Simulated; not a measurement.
# Si₂GeH (doublet): one geometry, many settings at a displaced geometry (v1)

What do other methods and options give for Si₂GeH (doublet) at this geometry, and how long do they take?

Computed with an electronic-structure code, Gaussian basis. Level: the settings change from run to run.

18 further runs of the same task are left out: 9 that didn't finish, 9 set aside as unsound or not needed. Runs told in other sessions of the task aren't counted.

## (1) What is computed

The geometry is a PBE0/def2-TZVP stationary point (not a proven minimum) with its atoms shifted at random (size 0.040 Å). No spin-orbit coupling is included. The filled d shell of Ge may be among the frozen orbitals whatever the setting's name suggests.

4 atoms, charge 0, spin multiplicity 2.

Atoms are counted from 1 here; the program's logs count them from 0.

Bond lengths: Ge1–Si2 2.209 Å, Ge1–Si3 2.464 Å, Si2–Si3 2.267 Å, Si2–H4 1.500 Å. Angles: Si2–Ge1–Si3 57.7°, Ge1–Si2–Si3 66.8°, Ge1–Si2–H4 166.0°, Si3–Si2–H4 127.1°, Ge1–Si3–Si2 55.5°.

Geometry (Å):

```
Ge   -0.0096   -0.0188    0.9087
Si   -0.0104    1.1092   -0.9909
Si    0.0375   -1.1382   -1.2854
H    -0.0652    2.1613   -2.0586
```

## (2) MRCISD+Q(7,5)/STO-3G

Input file in.yaml:

```yaml
crystal:
  periodic: [false, false, false]
  atoms:
    - {symbol: Ge, position_ang: [-0.009584, -0.018797, 0.908681]}
    - {symbol: Si, position_ang: [-0.010417, 1.109223, -0.990933]}
    - {symbol: Si, position_ang: [0.037547, -1.138172, -1.285389]}
    - {symbol: H, position_ang: [-0.065230, 2.161304, -2.058595]}
basis:
  gaussian: {orbitals: STO-3G}
magnetization: {spin_polarized: false, initial_magnetization: 1}
correlation: {method: fic_mrcisd_q, electrons: outside_noble_gas, active_space: {window: {electrons: 7, orbitals: 5}}}
```

Launch:

```console
dft run in.yaml --threads 1 --pin off --events-out ev --progress --plain --max-ram 2393MiB
```

Standard output, cut to the lines that bear on the results:

```text
Functional definition: HF
  name "HF"
  cite "Fock, Z. Phys. 61, 126 (1930) doi:10.1007/BF01340294"
  parent pbe
[...]
379 factors; integrals over basis functions are off by at most 2.0e-5 eV
[...]
mean field -71385.16568703 eV, -2623.3564523953 hartree, gradient 2.6e-6 eV, S^2 0.750000; 6 other end points of the search recorded, 0 dependent functions left out
reference -71385.16568703 eV, -2623.3564523953 hartree; 31, 30 occupied and 6, 7 virtual orbitals, 379 factors
state -71386.07173806 eV, -2623.3897491565 hartree
contracted CI cycle   1: correlation 0.00000000 eV, 0.0000000000 hartree, residual 9.95e0 eV
contracted CI cycle   2: correlation -2.96979658 eV, -0.1091380112 hartree, residual 2.42e0 eV
contracted CI cycle   3: correlation -3.18288898 eV, -0.1169690125 hartree, residual 7.99e-1 eV
contracted CI cycle   4: correlation -3.20683780 eV, -0.1178491153 hartree, residual 3.02e-1 eV
contracted CI cycle   5: correlation -3.21066060 eV, -0.1179896008 hartree, residual 1.15e-1 eV
contracted CI cycle   6: correlation -3.21118120 eV, -0.1180087324 hartree, residual 4.19e-2 eV
contracted CI cycle   7: correlation -3.21124479 eV, -0.1180110694 hartree, residual 1.52e-2 eV
contracted CI cycle   8: correlation -3.21125310 eV, -0.1180113746 hartree, residual 5.13e-3 eV
contracted CI cycle   9: correlation -3.21125404 eV, -0.1180114094 hartree, residual 1.76e-3 eV
contracted CI cycle  10: correlation -3.21125415 eV, -0.1180114135 hartree, residual 5.99e-4 eV
state -71386.07173806 eV, -2623.3897491565 hartree; corrected -71389.67164402 eV, -2623.5220432601 hartree
Total energy: -71389.67164402 eV, -2623.5220432601 hartree
```

It took 2.1 s on 1 thread of Arm Neoverse V1, shared host.

From the report: 50 determinants; active occupations 2.00, 1.98, 1.88, 1.02, 0.12.

## (3) CISD/def2-SVP

in.yaml, as its differences from that of step 2:

```diff
@@ -8,4 +8,5 @@
 basis:
-  gaussian: {orbitals: STO-3G}
+  gaussian: {orbitals: def2-SVP}
 magnetization: {spin_polarized: false, initial_magnetization: 1}
-correlation: {method: fic_mrcisd_q, electrons: outside_noble_gas, active_space: {window: {electrons: 7, orbitals: 5}}}
+correlation: {active_space: {ras: {orbitals: [6, 1, 42], electrons: 13, max_holes: 2, max_particles: 2}, fixed_orbitals: true}}
+output: {forces: true}
```

Launched as before.

Standard output, cut to the lines that bear on the results:

```text
Functional definition: HF
  name "HF"
  cite "Fock, Z. Phys. 61, 126 (1930) doi:10.1007/BF01340294"
  parent pbe
[...]
701 factors; integrals over basis functions are off by at most 1.1e-3 eV
[...]
mean field -72198.98447705 eV, -2653.2637413022 hartree, gradient 5.2e-6 eV, S^2 0.750000; 8 other end points of the search recorded, 0 dependent functions left out
reference -72198.98447705 eV, -2653.2637413022 hartree; 31, 30 occupied and 42, 43 virtual orbitals, 701 factors
state -72205.75038327 eV, -2653.5123837696 hartree
[...]
Total energy: -72205.75038327 eV, -2653.5123837696 hartree
Atom 0 at    -0.009584    -0.018797     0.908681 Å, force     0.012261     0.025086     0.010821 eV/Å
Atom 1 at    -0.010417     1.109223    -0.990933 Å, force    -0.067886     0.951191    -0.185297 eV/Å
Atom 2 at     0.037547    -1.138172    -1.285389 Å, force     0.021559    -0.778150    -0.096064 eV/Å
Atom 3 at    -0.065230     2.161304    -2.058595 Å, force     0.034066    -0.198128     0.270540 eV/Å
Dipole moment:    -0.008015     0.238968     0.031779 e Å
```

Wall time 22 s (1 thread of Arm Neoverse V1, shared host); peak memory 0.37 GiB.

From the report: 165,487 determinants.

## (4) BCCD(T) on ROHF/cc-pVDZ

in.yaml, as its differences from that of step 3:

```diff
@@ -8,5 +8,5 @@
 basis:
-  gaussian: {orbitals: def2-SVP}
+  gaussian: {orbitals: cc-pVDZ}
 magnetization: {spin_polarized: false, initial_magnetization: 1}
-correlation: {active_space: {ras: {orbitals: [6, 1, 42], electrons: 13, max_holes: 2, max_particles: 2}, fixed_orbitals: true}}
-output: {forces: true}
+correlation: {method: bccd_t, electrons: outside_noble_gas}
+scf: {lower_state_search: off}
```

Same command.

Standard output, cut to the lines that bear on the results:

```text
Functional definition: HF
  name "HF"
  cite "Fock, Z. Phys. 61, 126 (1930) doi:10.1007/BF01340294"
  parent pbe
[...]
741 factors; integrals over basis functions are off by at most 1.1e-3 eV
[...]
mean field -72210.44239051 eV, -2653.6848118553 hartree, gradient 9.3e-6 eV, S^2 0.750000; 0 other end points of the search recorded, 0 dependent functions left out
24 core orbitals not correlated: weight in the atoms' cores, before any rotation towards them, 1.000 or more for the frozen orbitals, at most 0.000 for the correlated occupied ones
reference -72210.44239051 eV, -2653.6848118553 hartree; 7, 6 occupied and 37, 38 virtual orbitals, 741 factors
second order -6.83842508 eV of doubles, -0.08406141 eV of singles
cycle   1  -7.38820243 eV  change   -4.6e-1 eV  update   1.0e-1
[...]
cycle  19  -7.73854854 eV  change   -4.5e-6 eV  update   1.2e-5
perturbative correction -0.50406455 eV, -0.0185240306 hartree
Total energy: -72218.68500360 eV, -2653.9877222993 hartree
Checks for a lower state left out: stability, starts, cluster_reference, orbital_swaps, neighbouring_geometries, increment
```

Wall time 4.1 s (1 thread of Arm Neoverse V1, shared host).

From the report: correlation -8.2426 eV; largest double amplitude 0.08.

## (5) MP2 on UHF/6-31G

in.yaml, as its differences from that of step 4:

```diff
@@ -8,5 +8,6 @@
 basis:
-  gaussian: {orbitals: cc-pVDZ}
-magnetization: {spin_polarized: false, initial_magnetization: 1}
-correlation: {method: bccd_t, electrons: outside_noble_gas}
+  gaussian: {orbitals: 6-31G}
+magnetization: {spin_polarized: true, initial_magnetization: 1}
+correlation: {method: mp2, electrons: outside_noble_gas}
 scf: {lower_state_search: off}
+output: {forces: true}
```

Launched as before.

Standard output, cut to the lines that bear on the results:

```text
Functional definition: HF
  name "HF"
  cite "Fock, Z. Phys. 61, 126 (1930) doi:10.1007/BF01340294"
  parent pbe
[...]
562 factors; integrals over basis functions are off by at most 2.0e-4 eV
[...]
mean field -72199.52546888 eV, -2653.2836223852 hartree, gradient 2.2e-6 eV, S^2 0.813028; 0 other end points of the search recorded, 0 dependent functions left out
24 core orbitals not correlated: weight in the atoms' cores, before any rotation towards them, 0.999 or more for the frozen orbitals, at most 0.001 for the correlated occupied ones
reference -72199.52546888 eV, -2653.2836223852 hartree; 7, 6 occupied and 26, 27 virtual orbitals, 562 factors
second order -3.84509050 eV of doubles, -0.00000000 eV of singles
[...]
Total energy: -72203.37055938 eV, -2653.4249268547 hartree
Atom 0 at    -0.009584    -0.018797     0.908681 Å, force    -0.003281    -0.132898     1.572171 eV/Å
Atom 1 at    -0.010417     1.109223    -0.990933 Å, force    -0.079065     2.404914    -0.687858 eV/Å
Atom 2 at     0.037547    -1.138172    -1.285389 Å, force     0.065293    -2.427815    -0.909205 eV/Å
Atom 3 at    -0.065230     2.161304    -2.058595 Å, force     0.017052     0.155798     0.024892 eV/Å
Dipole moment:    -0.011731     0.301100     0.156384 e Å
Checks for a lower state left out: starts, cluster_reference, orbital_swaps, neighbouring_geometries, increment
```

Run time: 3.2 s. Hardware: 1 thread of Arm Neoverse V1, shared host.

From the report: ⟨S²⟩ of the determinant 0.813 (pure doublet: 0.75).

## (6) CISD/def2-mTZVP

Input file in.yaml:

```yaml
crystal:
  periodic: [false, false, false]
  atoms:
    - {symbol: Ge, position_ang: [-0.009584, -0.018797, 0.908681]}
    - {symbol: Si, position_ang: [-0.010417, 1.109223, -0.990933]}
    - {symbol: Si, position_ang: [0.037547, -1.138172, -1.285389]}
    - {symbol: H, position_ang: [-0.065230, 2.161304, -2.058595]}
basis:
  gaussian: {orbitals: def2-mTZVP}
magnetization: {spin_polarized: false, initial_magnetization: 1}
correlation: {active_space: {ras: {orbitals: [6, 1, 52], electrons: 13, max_holes: 2, max_particles: 2}, fixed_orbitals: true}}
```

Launched as before.

Standard output:

```text
Functional definition: HF
  name "HF"
  cite "Fock, Z. Phys. 61, 126 (1930) doi:10.1007/BF01340294"
  parent pbe
  exchange = exact_x
  correlation = 0
737 factors; integrals over basis functions are off by at most 8.4e-4 eV
mean field evaluation 1: about -72210.3254 eV, gradient 9.1e0 eV
mean field evaluation 2: about -72210.3267 eV, gradient 9.1e0 eV
mean field evaluation 4: about -72210.9109 eV, gradient 2.9e0 eV
mean field evaluation 8: about -72210.9719 eV, gradient 2.3e-1 eV
mean field evaluation 16: about -72210.5903 eV, gradient 4.7e0 eV
mean field evaluation 32: about -72210.9549 eV, gradient 1.3e0 eV
mean field -72210.98816042 eV, -2653.7048685298 hartree, gradient 4.4e-6 eV, S^2 0.750000; 8 other end points of the search recorded, 0 dependent functions left out
reference -72210.98816042 eV, -2653.7048685298 hartree; 31, 30 occupied and 52, 53 virtual orbitals, 737 factors
state -72217.40389976 eV, -2653.9406426017 hartree
Total energy: -72217.40389976 eV, -2653.9406426017 hartree
```

Wall time 21 s (1 thread of Arm Neoverse V1, shared host).

From the report: 253,247 determinants.

## (7) CCSD on UHF/cc-pVDZ

Input file in.yaml:

```yaml
crystal:
  periodic: [false, false, false]
  atoms:
    - {symbol: Ge, position_ang: [-0.009584, -0.018797, 0.908681]}
    - {symbol: Si, position_ang: [-0.010417, 1.109223, -0.990933]}
    - {symbol: Si, position_ang: [0.037547, -1.138172, -1.285389]}
    - {symbol: H, position_ang: [-0.065230, 2.161304, -2.058595]}
basis:
  gaussian: {orbitals: cc-pVDZ}
magnetization: {spin_polarized: true, initial_magnetization: 1}
correlation: {method: ccsd, electrons: outside_noble_gas}
```

The command is unchanged.

Standard output, cut to the lines that bear on the results:

```text
Functional definition: HF
  name "HF"
  cite "Fock, Z. Phys. 61, 126 (1930) doi:10.1007/BF01340294"
  parent pbe
[...]
741 factors; integrals over basis functions are off by at most 1.1e-3 eV
[...]
mean field -72210.61477998 eV, -2653.6911470517 hartree, gradient 2.9e-6 eV, S^2 0.789111; 15 other end points of the search recorded, 0 dependent functions left out
determinant -72210.61477998 eV, -2653.6911470517 hartree, with singles and doubles -72218.18799026 eV, -2653.9694573962 hartree
determinant -72210.21626163 eV, -2653.6765017724 hartree, with singles and doubles -72217.79173266 eV, -2653.9548951978 hartree
determinant -72209.65262683 eV, -2653.6557885755 hartree, with singles and doubles -72216.96526901 eV, -2653.9245232191 hartree
determinant -72208.99580971 eV, -2653.6316509915 hartree, with singles and doubles -72215.98484846 eV, -2653.8884934282 hartree
determinant -72208.67000659 eV, -2653.6196779476 hartree, with singles and doubles -72215.82117945 eV, -2653.8824787032 hartree
determinant -72210.61477998 eV, -2653.6911470517 hartree, with singles and doubles -72218.20512284 eV, -2653.9700870066 hartree
determinant -72210.21626163 eV, -2653.6765017724 hartree, with singles and doubles -72217.78487208 eV, -2653.9546430763 hartree
24 core orbitals not correlated: weight in the atoms' cores, before any rotation towards them, 1.000 or more for the frozen orbitals, at most 0.000 for the correlated occupied ones
reference -72210.61477998 eV, -2653.6911470517 hartree; 7, 6 occupied and 37, 38 virtual orbitals, 741 factors
second order -6.65118941 eV of doubles, -0.00000000 eV of singles
cycle   1  -7.59034349 eV  change   -6.4e-7 eV  update   4.5e-6
Total energy: -72218.20512347 eV, -2653.9700870301 hartree
```

Run time: 33 s. Hardware: 1 thread of Arm Neoverse V1, shared host.

From the report: ⟨S²⟩ of the determinant 0.789 (pure doublet: 0.75); correlation -7.5903 eV; T1 0.054; largest double amplitude 0.08.

## (8) MP2 on UHF/6-31G*

in.yaml, as its differences from that of step 7:

```diff
@@ -8,4 +8,5 @@
 basis:
-  gaussian: {orbitals: cc-pVDZ}
+  gaussian: {orbitals: "6-31G*"}
 magnetization: {spin_polarized: true, initial_magnetization: 1}
-correlation: {method: ccsd, electrons: outside_noble_gas}
+correlation: {method: mp2, electrons: outside_noble_gas}
+accuracy: high
```

The command is unchanged.

Standard output, cut to the lines that bear on the results:

```text
Functional definition: HF
  name "HF"
  cite "Fock, Z. Phys. 61, 126 (1930) doi:10.1007/BF01340294"
  parent pbe
[...]
1392 factors; integrals over basis functions are off by at most 4.5e-9 eV
[...]
mean field -72202.63546112 eV, -2653.3979124920 hartree, gradient 3.5e-8 eV, S^2 0.788883; 10 other end points of the search recorded, 0 dependent functions left out
24 core orbitals not correlated: weight in the atoms' cores, before any rotation towards them, 1.000 or more for the frozen orbitals, at most 0.000 for the correlated occupied ones
reference -72202.63546112 eV, -2653.3979124920 hartree; 7, 6 occupied and 44, 45 virtual orbitals, 1392 factors
second order -6.23843360 eV of doubles, -0.00000000 eV of singles
Total energy: -72208.87389472 eV, -2653.6271706983 hartree
```

It took 10 s on 1 thread of Arm Neoverse V1, shared host; peak memory 0.27 GiB.

From the report: ⟨S²⟩ of the determinant 0.789 (pure doublet: 0.75).

## (9) MRCISD+Q(1,2)/STO-3G

in.yaml, as its differences from that of step 8:

```diff
@@ -8,5 +8,4 @@
 basis:
-  gaussian: {orbitals: "6-31G*"}
-magnetization: {spin_polarized: true, initial_magnetization: 1}
-correlation: {method: mp2, electrons: outside_noble_gas}
-accuracy: high
+  gaussian: {orbitals: STO-3G}
+magnetization: {spin_polarized: false, initial_magnetization: 1}
+correlation: {method: fic_mrcisd_q, electrons: valence, active_space: {window: {electrons: 1, orbitals: 2}}}
```

The command is unchanged.

Standard output, cut to the lines that bear on the results:

```text
Functional definition: HF
  name "HF"
  cite "Fock, Z. Phys. 61, 126 (1930) doi:10.1007/BF01340294"
  parent pbe
[...]
379 factors; integrals over basis functions are off by at most 2.0e-5 eV
[...]
mean field -71385.16568703 eV, -2623.3564523953 hartree, gradient 2.6e-6 eV, S^2 0.750000; 6 other end points of the search recorded, 0 dependent functions left out
reference -71385.16568703 eV, -2623.3564523953 hartree; 31, 30 occupied and 6, 7 virtual orbitals, 379 factors
state -71385.16568703 eV, -2623.3564523953 hartree
contracted CI cycle   1: correlation 0.00000000 eV, 0.0000000000 hartree, residual 1.12e1 eV
contracted CI cycle   2: correlation -3.62395414 eV, -0.1331778582 hartree, residual 2.55e0 eV
contracted CI cycle   3: correlation -3.87062292 eV, -0.1422427686 hartree, residual 7.27e-1 eV
contracted CI cycle   4: correlation -3.89093340 eV, -0.1429891653 hartree, residual 2.86e-1 eV
contracted CI cycle   5: correlation -3.89426572 eV, -0.1431116255 hartree, residual 1.34e-1 eV
contracted CI cycle   6: correlation -3.89482711 eV, -0.1431322561 hartree, residual 7.14e-2 eV
contracted CI cycle   7: correlation -3.89497346 eV, -0.1431376344 hartree, residual 3.66e-2 eV
contracted CI cycle   8: correlation -3.89502411 eV, -0.1431394959 hartree, residual 2.03e-2 eV
contracted CI cycle   9: correlation -3.89503733 eV, -0.1431399819 hartree, residual 1.05e-2 eV
contracted CI cycle  10: correlation -3.89504147 eV, -0.1431401338 hartree, residual 5.73e-3 eV
contracted CI cycle  11: correlation -3.89504262 eV, -0.1431401762 hartree, residual 3.10e-3 eV
contracted CI cycle  12: correlation -3.89504289 eV, -0.1431401860 hartree, residual 1.51e-3 eV
contracted CI cycle  13: correlation -3.89504295 eV, -0.1431401883 hartree, residual 6.37e-4 eV
state -71385.16568703 eV, -2623.3564523953 hartree; corrected -71389.61227399 eV, -2623.5198614520 hartree
WARN: 1 active orbitals are nearly empty or full. The corrections depend on them more than the energy does, and are more stable in an active space without them
Total energy: -71389.61227399 eV, -2623.5198614520 hartree
```

Run time: 2 s. Hardware: 1 thread of Arm Neoverse V1, shared host.

From the report: 2 determinants; active occupations 1.00, 0.00. The report marks this result as in doubt.

## (10) BCCD(T) on UHF/6-31G

Input file in.yaml:

```yaml
crystal:
  periodic: [false, false, false]
  atoms:
    - {symbol: Ge, position_ang: [-0.009584, -0.018797, 0.908681]}
    - {symbol: Si, position_ang: [-0.010417, 1.109223, -0.990933]}
    - {symbol: Si, position_ang: [0.037547, -1.138172, -1.285389]}
    - {symbol: H, position_ang: [-0.065230, 2.161304, -2.058595]}
basis:
  gaussian: {orbitals: 6-31G}
magnetization: {spin_polarized: true, initial_magnetization: 1}
correlation: {method: bccd_t, electrons: outside_noble_gas}
output: {forces: true}
```

Launched as before.

Standard output, cut to the lines that bear on the results:

```text
Functional definition: HF
  name "HF"
  cite "Fock, Z. Phys. 61, 126 (1930) doi:10.1007/BF01340294"
  parent pbe
[...]
562 factors; integrals over basis functions are off by at most 2.0e-4 eV
[...]
mean field -72199.52546888 eV, -2653.2836223852 hartree, gradient 2.2e-6 eV, S^2 0.813028; 18 other end points of the search recorded, 0 dependent functions left out
determinant -72199.52546888 eV, -2653.2836223852 hartree, with singles and doubles -72204.08463079 eV, -2653.4511684953 hartree
determinant -72198.45774376 eV, -2653.2443842108 hartree, with singles and doubles -72202.68633155 eV, -2653.3997819457 hartree
determinant -72198.17007258 eV, -2653.2338124900 hartree, with singles and doubles -72202.13450051 eV, -2653.3795025291 hartree
determinant -72198.07469698 eV, -2653.2303075012 hartree, with singles and doubles -72202.07281497 eV, -2653.3772356274 hartree
[...]
24 core orbitals not correlated: weight in the atoms' cores, before any rotation towards them, 0.999 or more for the frozen orbitals, at most 0.001 for the correlated occupied ones
reference -72199.52546888 eV, -2653.2836223852 hartree; 7, 6 occupied and 26, 27 virtual orbitals, 562 factors
second order -3.84509050 eV of doubles, -0.00000000 eV of singles
cycle   1  -4.55074646 eV  change    8.4e-3 eV  update   1.4e-2
[...]
cycle  25  -4.56699821 eV  change   -4.1e-7 eV  update   1.5e-7
perturbative correction -0.26883598 eV, -0.0098795401 hartree
[...]
Total energy: -72204.36130307 eV, -2653.4613360138 hartree
Atom 0 at    -0.009584    -0.018797     0.908681 Å, force    -0.008787    -0.337834     1.963720 eV/Å
Atom 1 at    -0.010417     1.109223    -0.990933 Å, force    -0.056182     2.507632    -0.874230 eV/Å
Atom 2 at     0.037547    -1.138172    -1.285389 Å, force     0.064214    -2.454450    -0.951184 eV/Å
Atom 3 at    -0.065230     2.161304    -2.058595 Å, force     0.000755     0.284651    -0.138306 eV/Å
Dipole moment:    -0.009456     0.221487     0.108896 e Å
```

Run time: 24 s. Hardware: 1 thread of Arm Neoverse V1, shared host.

From the report: ⟨S²⟩ of the determinant 0.813 (pure doublet: 0.75); correlation -4.8358 eV; largest double amplitude 0.10.

## (11) All runs side by side

Where basis and cores are those of an earlier RCCSDT(Q)/cc-pVDZ run (-72218.7677 eV), and the records show the same count of frozen orbitals and kind of state, the miss against it is given; a blank cell means that this couldn't be shown. † marks a result that the program doubts.

```csv
level,correlated,functions,energy (eV),from RCCSDT(Q) (meV),time
"MRCISD+Q(7,5)/STO-3G",outside noble gas,37,-71389.6716,,2.1 s
CISD/def2-SVP,outside noble gas,73,-72205.7504,,22 s
BCCD(T) on ROHF/cc-pVDZ,outside noble gas,68,-72218.6850,82.7,4.1 s
MP2 on UHF/6-31G,outside noble gas,57,-72203.3706,,3.2 s
CISD/def2-mTZVP,outside noble gas,83,-72217.4039,,21 s
CCSD on UHF/cc-pVDZ,outside noble gas,68,-72218.2051,562.5,33 s
MP2 on UHF/6-31G*,outside noble gas,75,-72208.8739,,10 s
"MRCISD+Q(1,2)/STO-3G †",valence,37,-71389.6123,,2 s
BCCD(T) on UHF/6-31G,outside noble gas,57,-72204.3613,,24 s
```

## (12) Summary of results

| quantity | value |
| --- | --- |
| runs | 9 |
| quickest | MRCISD+Q(1,2)/STO-3G †, 2 s |
| slowest | CCSD on UHF/cc-pVDZ, 33 s |

**Reading.** CCSD on UHF/cc-pVDZ took 16 times as long as MRCISD+Q(1,2)/STO-3G †; the jobs differ in more than the method. Among the correlated runs with a miss given, it spans +83 to +563 meV.
